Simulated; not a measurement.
# Ir: energy over volume and magnetic moment, part 3 of 3

Aim: map the energy of Ir (P6_3/mmc, No. 194; 2 atoms in the cell) over two coordinates, and find its wells, ridges and stiffness.

DFT LDA, scalar-relativistic, plane waves, PAW.

### 8 Point (16.40 Å³, 1.6 μB)

This is Ir in the hcp structure; at room conditions it is fcc.

File input.yaml:

```yaml
crystal:
  lattice:
    - [2.8587096873, 0.0, 0.0]
    - [-1.4293548437, 2.4757152113, 0.0]
    - [0.0, 0.0, 4.635067518]
  atoms:
    - { symbol: Ir, position: [0.6666666667, 0.3333333333, 0.75], spin: 0.8 }
    - { symbol: Ir, position: [0.3333333333, 0.6666666667, 0.25], spin: 0.8 }
basis:
  ecutwfc: 420
kpoints:
  mp_grid: { grid: [21, 21, 12] }
hamiltonian:
  xc: lda
  pseudopotentials: { kind: paw, paw: { folder: soft_1 } }
scf:
  occupations: { method: gaussian, width: 0.15 }
  lower_state_search: "off"
output:
  forces: true
  stress: true
  eigenvalues: true
  populations: true
magnetization:
  spin_polarized: true
  initial_magnetization: 1.6
  spin_locking: { lock_magnetization: hard }
```

Command:

```console
$ dft run input.yaml --threads 2 --pin off --max-ram 4096MiB --backend cpu --events-out ev --progress --plain --runs-dir out
```

Output, shortened:

```text
Warning: <dir> the record states the generating functional pbe (its physics header spells it `PBE`), which answers neither for hamiltonian.xc's functional nor for the lda family's — results may be inconsistent (PPs are generated against a specific XC)
Warning: output.stress: scf.convergence.dr2_threshold = 1e-7 eV (the SCF's general default) is looser than the 2e-10 eV advised for a printed stress (1e-10 eV for each atom of the cell: 2). What an SCF threshold leaves in a stress goes as its square root, and in the free energy as the [...]
Warning: RAYON_NUM_THREADS=2 ignored (pool sized by the plan → 2); use --threads N
[...]
Pseudopotentials: kind: paw
[...]
Free energy (F): -23327.919818 eV
[...]
E sigma→0 (E₀):  -23327.902347 eV
Entropy (-TS):   -0.034943 eV (-17.472 meV/atom)
Fermi energy:    20.973419 (↑ 21.284854, ↓ 20.661984) eV
[...]
--- Forces (eV/Å), atoms counted from 1 ---
  atom   1  Ir    -0.00000000    -0.00000000     0.00000000
  atom   2  Ir     0.00000000     0.00000000    -0.00000000
[...]
--- Stress (GPa, compression-positive) ---
      -39.369131      -0.000000       0.000000
        0.000000     -39.369131       0.000000
        0.000000       0.000000     -40.445867
  P = ⅓ Tr σ = -39.7280 GPa (-397.280 kbar)
--- Band table (eV; the first three rows and the last of 672) ---
[... band rows left out ...]
[...]
--- Löwdin populations: 2 sites ---
  site symbol       q [e]    m [muB]
     0     Ir     16.8013     0.8008
     1     Ir     16.8013     0.8008
  spilling = 0.011688 (of n_electrons = 34.000000)
```

Wall time 25 s (2 threads of Arm Neoverse N1, shared host); peak memory 0.53 GiB.

### 9 Grid point (14.73 Å³, 0.0 μB)

File input.yaml:

```yaml
crystal:
  lattice:
    - [2.7583201541, 0.0, 0.0]
    - [-1.3791600771, 2.3887753253, 0.0]
    - [0.0, 0.0, 4.472297487]
  atoms:
    - { symbol: Ir, position: [0.6666666667, 0.3333333333, 0.75] }
    - { symbol: Ir, position: [0.3333333333, 0.6666666667, 0.25] }
basis:
  ecutwfc: 420
kpoints:
  mp_grid: { grid: [21, 21, 12] }
hamiltonian:
  xc: lda
  pseudopotentials: { kind: paw, paw: { folder: soft_1 } }
scf:
  occupations: { method: gaussian, width: 0.15 }
  lower_state_search: "off"
output:
  forces: true
  stress: true
  eigenvalues: true
```

Command:

```console
$ dft run input.yaml --threads 2 --pin off --max-ram 4096MiB --backend cpu --events-out ev --progress --plain --runs-dir out
```

Output, shortened:

```text
[...]
SCF converged after 6 iterations
Free energy (F): -23328.851012 eV
[...]
E sigma→0 (E₀):  -23328.837623 eV
Entropy (-TS):   -0.026779 eV (-13.389 meV/atom)
Fermi energy:    24.272938 eV
[...]
--- Forces (eV/Å), atoms counted from 1 ---
  atom   1  Ir     0.00000000    -0.00000000     0.00000000
  atom   2  Ir    -0.00000000    -0.00000000     0.00000000
[...]
--- Stress (GPa, compression-positive) ---
      -20.091303      -0.000000       0.000000
       -0.000000     -20.091303       0.000000
        0.000000       0.000000     -20.228158
  P = ⅓ Tr σ = -20.1369 GPa (-201.369 kbar)
--- Band table (eV; the first three rows and the last of 336) ---
  k-point 0: bands = ["-68.7256", "-68.6698", "-25.8027", "-25.1969", "-25.1969", "-25.1063", "-25.0956", "-25.0956", "13.4192", "16.4649", "20.5299", "20.6304", "20.6304", "21.2493", "21.2493", "22.0106", "22.0106", "23.5603", "24.5276", "24.5276", "30.9106"]
[...]
```

It took 9.7 s on 2 threads of Arm Neoverse N1, shared host; peak memory 0.42 GiB.

### 10 Grid point (16.40 Å³, 1.0 μB)

File input.yaml:

```yaml
crystal:
  lattice:
    - [2.8587096873, 0.0, 0.0]
    - [-1.4293548437, 2.4757152113, 0.0]
    - [0.0, 0.0, 4.635067518]
  atoms:
    - { symbol: Ir, position: [0.6666666667, 0.3333333333, 0.75], spin: 0.5 }
    - { symbol: Ir, position: [0.3333333333, 0.6666666667, 0.25], spin: 0.5 }
basis:
  ecutwfc: 420
kpoints:
  mp_grid: { grid: [21, 21, 12] }
hamiltonian:
  xc: lda
  pseudopotentials: { kind: paw, paw: { folder: soft_1 } }
scf:
  occupations: { method: gaussian, width: 0.15 }
  lower_state_search: "off"
output:
  forces: true
  stress: true
  eigenvalues: true
  populations: true
magnetization:
  spin_polarized: true
  initial_magnetization: 1.0
  spin_locking: { lock_magnetization: hard }
```

Command:

```console
$ dft run input.yaml --threads 2 --pin off --max-ram 4096MiB --backend cpu --events-out ev --progress --plain --runs-dir out
```

Output, shortened:

```text
Warning: <dir> the record states the generating functional pbe (its physics header spells it `PBE`), which answers neither for hamiltonian.xc's functional nor for the lda family's — results may be inconsistent (PPs are generated against a specific XC)
Warning: output.stress: scf.convergence.dr2_threshold = 1e-7 eV (the SCF's general default) is looser than the 2e-10 eV advised for a printed stress (1e-10 eV for each atom of the cell: 2). What an SCF threshold leaves in a stress goes as its square root, and in the free energy as the [...]
Warning: RAYON_NUM_THREADS=2 ignored (pool sized by the plan → 2); use --threads N
[...]
Pseudopotentials: kind: paw
[...]
Free energy (F): -23328.065790 eV
[...]
E sigma→0 (E₀):  -23328.047832 eV
Entropy (-TS):   -0.035915 eV (-17.957 meV/atom)
Fermi energy:    21.034874 (↑ 21.217406, ↓ 20.852342) eV
[...]
--- Forces (eV/Å), atoms counted from 1 ---
  atom   1  Ir    -0.00000000    -0.00000000     0.00000000
  atom   2  Ir     0.00000000     0.00000000    -0.00000000
[...]
--- Stress (GPa, compression-positive) ---
      -41.586056       0.000000       0.000000
       -0.000000     -41.586056       0.000000
        0.000000       0.000000     -42.908113
  P = ⅓ Tr σ = -42.0267 GPa (-420.267 kbar)
--- Band table (eV; the first three rows and the last of 672) ---
[... band rows left out ...]
[...]
--- Löwdin populations: 2 sites ---
  site symbol       q [e]    m [muB]
     0     Ir     16.8001     0.5016
     1     Ir     16.8001     0.5016
  spilling = 0.011759 (of n_electrons = 34.000000)
```

It took 26 s on 2 threads of Arm Neoverse N1, shared host; peak memory 0.54 GiB.

### 11 The run at (15.57 Å³, 0.0 μB)

File input.yaml:

```yaml
crystal:
  lattice:
    - [2.8094117329, 0.0, 0.0]
    - [-1.4047058664, 2.4330219303, 0.0]
    - [0.0, 0.0, 4.5551365798]
  atoms:
    - { symbol: Ir, position: [0.6666666667, 0.3333333333, 0.75] }
    - { symbol: Ir, position: [0.3333333333, 0.6666666667, 0.25] }
basis:
  ecutwfc: 420
kpoints:
  mp_grid: { grid: [21, 21, 12] }
hamiltonian:
  xc: lda
  pseudopotentials: { kind: paw, paw: { folder: soft_1 } }
scf:
  occupations: { method: gaussian, width: 0.15 }
  lower_state_search: "off"
output:
  forces: true
  stress: true
  eigenvalues: true
```

Command:

```console
$ dft run input.yaml --threads 2 --pin off --max-ram 4096MiB --backend cpu --events-out ev --progress --plain --runs-dir out
```

Output, shortened:

```text
[...]
SCF converged after 6 iterations
Free energy (F): -23328.564325 eV
[...]
E sigma→0 (E₀):  -23328.549452 eV
Entropy (-TS):   -0.029747 eV (-14.874 meV/atom)
Fermi energy:    22.591128 eV
[...]
--- Forces (eV/Å), atoms counted from 1 ---
  atom   1  Ir     0.00000000    -0.00000000     0.00000000
  atom   2  Ir    -0.00000000     0.00000000     0.00000000
[...]
--- Stress (GPa, compression-positive) ---
      -33.878499       0.000000       0.000000
        0.000000     -33.878499       0.000000
        0.000000       0.000000     -34.424816
  P = ⅓ Tr σ = -34.0606 GPa (-340.606 kbar)
--- Band table (eV; the first three rows and the last of 336) ---
  k-point 0: bands = ["-70.2478", "-70.2051", "-27.2401", "-26.7423", "-26.7423", "-26.6707", "-26.6584", "-26.6584", "12.3111", "15.3359", "19.1569", "19.2564", "19.2564", "19.8195", "19.8195", "20.5175", "20.5175", "22.0341", "22.8265", "22.8265", "28.7486"]
[...]
```

Wall time 9.6 s (2 threads of Arm Neoverse N1, shared host); peak memory 0.41 GiB.

### 12 The run at (14.73 Å³, 0.2 μB)

File input.yaml:

```yaml
crystal:
  lattice:
    - [2.7583201541, 0.0, 0.0]
    - [-1.3791600771, 2.3887753253, 0.0]
    - [0.0, 0.0, 4.472297487]
  atoms:
    - { symbol: Ir, position: [0.6666666667, 0.3333333333, 0.75], spin: 0.1 }
    - { symbol: Ir, position: [0.3333333333, 0.6666666667, 0.25], spin: 0.1 }
basis:
  ecutwfc: 420
kpoints:
  mp_grid: { grid: [21, 21, 12] }
hamiltonian:
  xc: lda
  pseudopotentials: { kind: paw, paw: { folder: soft_1 } }
scf:
  occupations: { method: gaussian, width: 0.15 }
  lower_state_search: "off"
output:
  forces: true
  stress: true
  eigenvalues: true
  populations: true
magnetization:
  spin_polarized: true
  initial_magnetization: 0.2
  spin_locking: { lock_magnetization: hard }
```

Command:

```console
$ dft run input.yaml --threads 2 --pin off --max-ram 4096MiB --backend cpu --events-out ev --progress --plain --runs-dir out
```

Output, shortened:

```text
Warning: <dir> the record states the generating functional pbe (its physics header spells it `PBE`), which answers neither for hamiltonian.xc's functional nor for the lda family's — results may be inconsistent (PPs are generated against a specific XC)
Warning: output.stress: scf.convergence.dr2_threshold = 1e-7 eV (the SCF's general default) is looser than the 2e-10 eV advised for a printed stress (1e-10 eV for each atom of the cell: 2). What an SCF threshold leaves in a stress goes as its square root, and in the free energy as the [...]
Warning: RAYON_NUM_THREADS=2 ignored (pool sized by the plan → 2); use --threads N
[...]
Pseudopotentials: kind: paw
[...]
Free energy (F): -23328.845726 eV
[...]
E sigma→0 (E₀):  -23328.831958 eV
Entropy (-TS):   -0.027535 eV (-13.768 meV/atom)
Fermi energy:    24.270337 (↑ 24.322863, ↓ 24.217810) eV
[...]
--- Forces (eV/Å), atoms counted from 1 ---
  atom   1  Ir     0.00000000     0.00000000     0.00000000
  atom   2  Ir    -0.00000000    -0.00000000     0.00000000
[...]
--- Stress (GPa, compression-positive) ---
      -19.967583      -0.000000       0.000000
       -0.000000     -19.967583       0.000000
        0.000000       0.000000     -20.216020
  P = ⅓ Tr σ = -20.0504 GPa (-200.504 kbar)
--- Band table (eV; the first three rows and the last of 672) ---
[... band rows left out ...]
[...]
--- Löwdin populations: 2 sites ---
  site symbol       q [e]    m [muB]
     0     Ir     16.7972     0.0998
     1     Ir     16.7972     0.0998
  spilling = 0.011929 (of n_electrons = 34.000000)
```

Run time: 25 s. Hardware: 2 threads of Arm Neoverse N1, shared host; peak memory 0.53 GiB.

### 13 The run at (14.73 Å³, 1.0 μB)

Changes to input.yaml since step 12:

```diff
@@ -6,4 +6,4 @@
   atoms:
-    - { symbol: Ir, position: [0.6666666667, 0.3333333333, 0.75], spin: 0.1 }
-    - { symbol: Ir, position: [0.3333333333, 0.6666666667, 0.25], spin: 0.1 }
+    - { symbol: Ir, position: [0.6666666667, 0.3333333333, 0.75], spin: 0.5 }
+    - { symbol: Ir, position: [0.3333333333, 0.6666666667, 0.25], spin: 0.5 }
 basis:
@@ -25,3 +25,3 @@
   spin_polarized: true
-  initial_magnetization: 0.2
+  initial_magnetization: 1.0
   spin_locking: { lock_magnetization: hard }
```

Command:

```console
$ dft run input.yaml --threads 2 --pin off --max-ram 4096MiB --backend cpu --events-out ev --progress --plain --runs-dir out
```

Output, shortened:

```text
Warning: <dir> the record states the generating functional pbe (its physics header spells it `PBE`), which answers neither for hamiltonian.xc's functional nor for the lda family's — results may be inconsistent (PPs are generated against a specific XC)
Warning: output.stress: scf.convergence.dr2_threshold = 1e-7 eV (the SCF's general default) is looser than the 2e-10 eV advised for a printed stress (1e-10 eV for each atom of the cell: 2). What an SCF threshold leaves in a stress goes as its square root, and in the free energy as the [...]
Warning: RAYON_NUM_THREADS=2 ignored (pool sized by the plan → 2); use --threads N
[...]
Pseudopotentials: kind: paw
[...]
Free energy (F): -23328.724407 eV
[...]
E sigma→0 (E₀):  -23328.709639 eV
Entropy (-TS):   -0.029535 eV (-14.767 meV/atom)
Fermi energy:    24.219923 (↑ 24.471445, ↓ 23.968402) eV
[...]
--- Forces (eV/Å), atoms counted from 1 ---
  atom   1  Ir     0.00000000    -0.00000000     0.00000000
  atom   2  Ir     0.00000000     0.00000000     0.00000000
[...]
--- Stress (GPa, compression-positive) ---
      -17.874625      -0.000000       0.000000
       -0.000000     -17.874625       0.000000
        0.000000       0.000000     -18.844026
  P = ⅓ Tr σ = -18.1978 GPa (-181.978 kbar)
--- Band table (eV; the first three rows and the last of 672) ---
[... band rows left out ...]
[...]
--- Löwdin populations: 2 sites ---
  site symbol       q [e]    m [muB]
     0     Ir     16.7975     0.4995
     1     Ir     16.7975     0.4995
  spilling = 0.011909 (of n_electrons = 34.000000)
```

Wall time 25 s (2 threads of Arm Neoverse N1, shared host); peak memory 0.53 GiB.

### 14 Grid point (15.57 Å³, 1.6 μB)

File input.yaml:

```yaml
crystal:
  lattice:
    - [2.8094117329, 0.0, 0.0]
    - [-1.4047058664, 2.4330219303, 0.0]
    - [0.0, 0.0, 4.5551365798]
  atoms:
    - { symbol: Ir, position: [0.6666666667, 0.3333333333, 0.75], spin: 0.8 }
    - { symbol: Ir, position: [0.3333333333, 0.6666666667, 0.25], spin: 0.8 }
basis:
  ecutwfc: 420
kpoints:
  mp_grid: { grid: [21, 21, 12] }
hamiltonian:
  xc: lda
  pseudopotentials: { kind: paw, paw: { folder: soft_1 } }
scf:
  occupations: { method: gaussian, width: 0.15 }
  lower_state_search: "off"
output:
  forces: true
  stress: true
  eigenvalues: true
  populations: true
magnetization:
  spin_polarized: true
  initial_magnetization: 1.6
  spin_locking: { lock_magnetization: hard }
```

Command:

```console
$ dft run input.yaml --threads 2 --pin off --max-ram 4096MiB --backend cpu --events-out ev --progress --plain --runs-dir out
```

Output, shortened:

```text
[...]
SCF converged after 7 iterations
Stability checked in part: among states of this total moment the steps that led to this state did not find it unstable. No probe was made; neither looks for a lower state of another moment (fixed_total_moment; see scf.lower_state_search)
Magnetization: 1.6000 μB (17.8000 up, 16.2000 down)
Absolute magnetization: 1.6017 μB (∫|ρ↑−ρ↓|, with the PAW one-centre terms)
[...]
--- Stress (GPa, compression-positive) ---
      -29.461926       0.000000       0.000000
        0.000000     -29.461926       0.000000
        0.000000       0.000000     -30.343169
  P = ⅓ Tr σ = -29.7557 GPa (-297.557 kbar)
--- Band table (eV; the first three rows and the last of 672) ---
[... band rows left out ...]
[...]
--- Löwdin populations: 2 sites ---
  site symbol       q [e]    m [muB]
     0     Ir     16.7996     0.7994
     1     Ir     16.7996     0.7994
  spilling = 0.011785 (of n_electrons = 34.000000)
```

It took 25 s on 2 threads of Arm Neoverse N1, shared host; peak memory 0.54 GiB.

### 15 Grid point (15.57 Å³, 1.4 μB)

Changes to input.yaml since step 14:

```diff
@@ -6,4 +6,4 @@
   atoms:
-    - { symbol: Ir, position: [0.6666666667, 0.3333333333, 0.75], spin: 0.8 }
-    - { symbol: Ir, position: [0.3333333333, 0.6666666667, 0.25], spin: 0.8 }
+    - { symbol: Ir, position: [0.6666666667, 0.3333333333, 0.75], spin: 0.7 }
+    - { symbol: Ir, position: [0.3333333333, 0.6666666667, 0.25], spin: 0.7 }
 basis:
@@ -25,3 +25,3 @@
   spin_polarized: true
-  initial_magnetization: 1.6
+  initial_magnetization: 1.4
   spin_locking: { lock_magnetization: hard }
```

Command:

```console
$ dft run input.yaml --threads 2 --pin off --max-ram 4096MiB --backend cpu --events-out ev --progress --plain --runs-dir out
```

Output, shortened:

```text
[...]
SCF converged after 7 iterations
Stability checked in part: among states of this total moment the steps that led to this state did not find it unstable. No probe was made; neither looks for a lower state of another moment (fixed_total_moment; see scf.lower_state_search)
Magnetization: 1.4000 μB (17.7000 up, 16.3000 down)
Absolute magnetization: 1.4017 μB (∫|ρ↑−ρ↓|, with the PAW one-centre terms)
[...]
--- Stress (GPa, compression-positive) ---
      -30.415765       0.000000       0.000000
        0.000000     -30.415765       0.000000
        0.000000       0.000000     -31.544809
  P = ⅓ Tr σ = -30.7921 GPa (-307.921 kbar)
--- Band table (eV; the first three rows and the last of 672) ---
[... band rows left out ...]
[...]
--- Löwdin populations: 2 sites ---
  site symbol       q [e]    m [muB]
     0     Ir     16.7989     0.7002
     1     Ir     16.7989     0.7002
  spilling = 0.011829 (of n_electrons = 34.000000)
```

Run time: 23 s. Hardware: 2 threads of Arm Neoverse N1, shared host; peak memory 0.55 GiB.

### 16 Energy over the grid

63 points were computed. Energies in meV/atom, from the lowest computed point:

```csv
"total spin moment of the cell, held fixed (μB) ↓, volume per atom (Å³) →",11.40,12.23,13.07,13.90,14.73,15.57,16.40
1.6,1142,586,295,192,219,339,521
1.4,1069,523,241,145,180,305,492
1.2,1007,470,196,107,146,276,468
1.0,956,426,158,74,119,253,448
0.8,914,390,127,48,96,233,432
0.6,881,362,103,27,79,218,419
0.4,857,341,86,12,66,208,410
0.2,842,328,75,3,58,201,404
0.0,836,324,71,0,55,199,402
```

Geometry at the lowest point:

```xyz
2
Lattice="2.705 0.000 0.000 -1.353 2.343 0.000 0.000 0.000 4.386" Properties=species:S:1:pos:R:3 pbc="T T T"
Ir    1.353    0.781    3.290
Ir    0.000    1.562    1.097
```

On the same grid, pressure (GPa):

```csv
"total spin moment of the cell, held fixed (μB) ↓, volume per atom (Å³) →",11.40,12.23,13.07,13.90,14.73,15.57,16.40
1.6,139,78,36,6,−15,−30,−40
1.4,137,76,34,4,−16,−31,−41
1.2,135,75,33,3,−17,−32,−41
1.0,134,74,32,2,−18,−32,−42
0.8,132,73,31,2,−19,−33,−43
0.6,131,72,30,1,−19,−33,−43
0.4,131,71,30,0,−20,−34,−43
0.2,130,71,29,0,−20,−34,−43
0.0,130,71,29,0,−20,−34,−43
```

### 17 Outcome

What follows sums up all 3 parts. Changes of volume or cell count from the first structure of part 1.

| quantity | value |
| --- | --- |
| relaxed cell | a = 2.705 Å, b = 2.705 Å, c = 4.386 Å, α = 90.00°, β = 90.00°, γ = 120.00° |
| space group (0.01 Å) | P6_3/mmc (No. 194) |
| volume | 13.90 Å³/atom |
| lowest point | (13.90 Å³, 0.0 μB) |
| highest computed point | (11.40 Å³, 1.6 μB), 1142 meV/atom above the lowest |
| pressure (GPa) | −43 at (16.40 Å³, 0.0 μB) to 139 at (11.40 Å³, 1.6 μB); 0 at the lowest point |
| time for all points | 23 min on 2 threads, shared host |
| step 5, run with hubbard.sites [{species: Ir, l: d, u_eff: 5.0}], hubbard.double_counting fll, preconditioner kerker, ecutwfc left out (against step 4) | +4.13 eV/atom; the pressure goes from 0.0 to -2.3 GPa |

What this shows: The relaxed volume is 5.0 % smaller than at the start. The lowest computed point is at (13.90 Å³, 0.0 μB). The highest computed point, (11.40 Å³, 1.6 μB), lies 1142 meV/atom above the lowest. At every volume the energy is lowest without a moment, so no ferromagnetic state is favoured in this range. The runs treat Ir without spin-orbit coupling.
